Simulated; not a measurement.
# AlBeH2 (doublet): inputs that go wrong at distance Al1–H3 = 4.317 Å

3 inputs are run for AlBeH2 (doublet) as typed; the log has to tell whether the result can be used and what must change.

The runs use an electronic-structure code, Gaussian basis; the settings change from run to run.

19 further runs of the same task are left out: 14 that didn't finish, 5 set aside as unsound or not needed. Runs told in other sessions of the task aren't counted.

### 1 The geometry

The geometry derives from a PBE0/def2-TZVP stationary point (not a proven minimum). One bond is set to the value named and the two fragments are kept rigid.

4 atoms, charge 0, spin multiplicity 2.

Atoms are counted from 1 here; the program's logs count them from 0.

Bond lengths: Be2–H4 1.345 Å.

Coordinates:

```xyz
4
charge 0, multiplicity 2
Al    0.0000   -0.1360    0.5595
Be    0.0000    0.0968   -1.7477
H     0.0000    2.7872    3.7363
H     0.0000   -0.0127   -3.0880
```

### 2 Input 1

File in.yaml:

```yaml
crystal:
  periodic: [false, false, false]
  atoms:
    - {symbol: Al, position_ang: [0.000000, -0.135971, 0.559531]}
    - {symbol: Be, position_ang: [0.000000, 0.096783, -1.747685]}
    - {symbol: H, position_ang: [0.000000, 2.787175, 3.736276]}
    - {symbol: H, position_ang: [0.000000, -0.012726, -3.087971]}
basis:
  gaussian: {orbitals: "6-31G*", point_charges: [{charge: -1.00, position_ang: [4.870, -0.189, 0.459]}]}
magnetization: {spin_polarized: false, initial_magnetization: 1}
correlation: {active_space: {window: {electrons: 1, orbitals: 2}, states: [{multiplicity: 2, weights: [0.5, 1, 1]}]}}
accuracy: high
```

Run with:

```bash
dft run in.yaml --threads 1 --pin off --events-out ev --progress --plain --max-ram 2393MiB
```

The program printed:

```text
Functional definition: HF
  name "HF"
  cite "Fock, Z. Phys. 61, 126 (1930) doi:10.1007/BF01340294"
  parent pbe
  exchange = exact_x
  correlation = 0
695 factors; integrals over basis functions are off by at most 4.0e-9 eV
mean field evaluation 1: about -7002.4155 eV, gradient 1.3e1 eV
mean field evaluation 2: about -7002.4860 eV, gradient 1.4e1 eV
mean field evaluation 4: about -7006.4427 eV, gradient 4.9e0 eV
mean field evaluation 8: about -7008.2240 eV, gradient 2.0e0 eV
mean field evaluation 16: about -7008.2737 eV, gradient 2.7e-4 eV
mean field evaluation 32: about -7006.4856 eV, gradient 4.8e0 eV
mean field -7008.27368675 eV, -257.5493076096 hartree, gradient 1.9e-8 eV, S^2 0.750000; 0 other end points of the search recorded, 0 dependent functions left out
reference -7008.27368675 eV, -257.5493076096 hartree; 10, 9 occupied and 28, 29 virtual orbitals, 695 factors
Error: 3 states are sought, and the space of determinants holds 2 states of this symmetry and spin
```

Run time: 0.45 s. Hardware: 1 thread of Intel Xeon at 2.60GHz, shared host.

Diagnosis: The run stopped with an error. It says: «3 states are sought, and the space of determinants holds 2 states of this symmetry and spin». Cure: ask for fewer states or enlarge the space.

### 3 Input 2

File in.yaml:

```yaml
crystal:
  periodic: [false, false, false]
  atoms:
    - {symbol: Al, position_ang: [0.000000, -0.135971, 0.559531]}
    - {symbol: Be, position_ang: [0.000000, 0.096783, -1.747685]}
    - {symbol: H, position_ang: [0.000000, 2.787175, 3.736276]}
    - {symbol: H, position_ang: [0.000000, -0.012726, -3.087971]}
basis:
  gaussian: {orbitals: 6-31G, fitting: {mean_field: def2-universal-jkfit}, point_charges: [{charge: 1.00, position_ang: [4.525, 0.115, -0.773]}]}
magnetization: {spin_polarized: false, initial_magnetization: 1}
correlation: {method: dmrg, electrons: outside_noble_gas}
scf: {lower_state_search: full}
output: {forces: true}
```

The command is unchanged.

The program printed:

```text
Error: YAML parse error: error: line 11 column 23: unknown variant `dmrg`, expected one of mp2, rpa, ccsd, ccsd_t, bccd, bccd_t, ccsdt, ccsdt_q, ccsdt_q_b, ccsdtq, fci, sc_nevpt2, fic_nevpt4_sd, fic_mrcisd_q, fic_mrcisd_q_relaxed
  --> <input>:11:23
   |
 9 |   gaussian: {orbitals: 6-31G, fitting: {mean_field: def2-universal-jkfit}, point_charge…
10 | magnetization: {spin_polarized: false, initial_magnetization: 1}
11 | correlation: {method: dmrg, electrons: outside_noble_gas}
   |                       ^ unknown variant `dmrg`, expected one of mp2, rpa, ccsd, ccsd_t, bccd, bccd_t, ccsdt, ccsdt_q, ccsdt_q_b, ccsdtq, fci, sc_nevpt2, fic_nevpt4_sd, fic_mrcisd_q, fic_mrcisd_q_relaxed
12 | scf: {lower_state_search: full}
13 | output: {forces: true}
   |
```

It took 0.03 s on 1 thread of Intel Xeon at 2.60GHz, shared host.

What is wrong: The run was refused. The method's name isn't one that the program knows. Fix: name one from the list in the message.

### 4 Input 3

File in.yaml:

```yaml
crystal:
  periodic: [false, false, false]
  atoms:
    - {symbol: Al, position_ang: [0.000000, -0.135971, 0.559531]}
    - {symbol: Be, position_ang: [0.000000, 0.096783, -1.747685]}
    - {symbol: H, position_ang: [0.000000, 2.787175, 3.736276]}
    - {symbol: H, position_ang: [0.000000, -0.012726, -3.087971]}
basis:
  gaussian: {orbitals: 6-31G}
magnetization: {spin_polarized: false, initial_magnetization: 1}
correlation: {active_space: {window: {electrons: 3, orbitals: 3}, states: [{multiplicity: 2, irrep: T2g, weights: [1]}]}}
```

Launched as before.

The program printed:

```text
Functional definition: HF
  name "HF"
  cite "Fock, Z. Phys. 61, 126 (1930) doi:10.1007/BF01340294"
  parent pbe
  exchange = exact_x
  correlation = 0
the irreps are read with x along [0.000, 1.000, 0.000], y along [0.000, 0.000, 1.000] and z along [1.000, 0.000, 0.000] of the geometry given
528 factors; integrals over basis functions are off by at most 2.6e-7 eV
mean field evaluation 1: about -7001.5937 eV, gradient 1.3e1 eV
mean field evaluation 2: about -7001.5928 eV, gradient 1.3e1 eV
mean field evaluation 4: about -7003.5445 eV, gradient 8.9e0 eV
mean field evaluation 8: about -7007.5435 eV, gradient 4.3e0 eV
mean field evaluation 16: about -7007.7465 eV, gradient 5.2e-6 eV
mean field evaluation 32: about -7007.2808 eV, gradient 3.9e0 eV
mean field -7007.74651152 eV, -257.5299342771 hartree, gradient 1.9e-6 eV, S^2 0.750000; 1 other end points of the search recorded, 0 dependent functions left out
reference -7007.74651152 eV, -257.5299342771 hartree; 10, 9 occupied and 16, 17 virtual orbitals, 528 factors
Error: the irrep T2g is not accepted for these orbitals, which take A', A'', or 1 to 2
```

Run time: 0.36 s. Hardware: 1 thread of Intel Xeon at 2.60GHz, shared host.

**Diagnosis.** The run stopped with an error. The symmetry label isn't among those of the (sub)group in which the program labels its orbitals. Cure: name an irrep that the log lists.

### 5 How the runs ended

```tsv
input	level	ended	cause	time
1	CASSCF(1,2)/6-31G*	stopped by an error	3 states are sought, and the space of determinants holds 2 states of this symmetry and spin	0.45 s
2	'dmrg'/6-31G	refused	the method's name isn't one that the program knows	0.03 s
3	CASSCF(3,3)/6-31G	stopped by an error	the symmetry label isn't among those of the (sub)group in which the program labels its orbitals	0.36 s
```

2 stopped by an error, 1 refused.
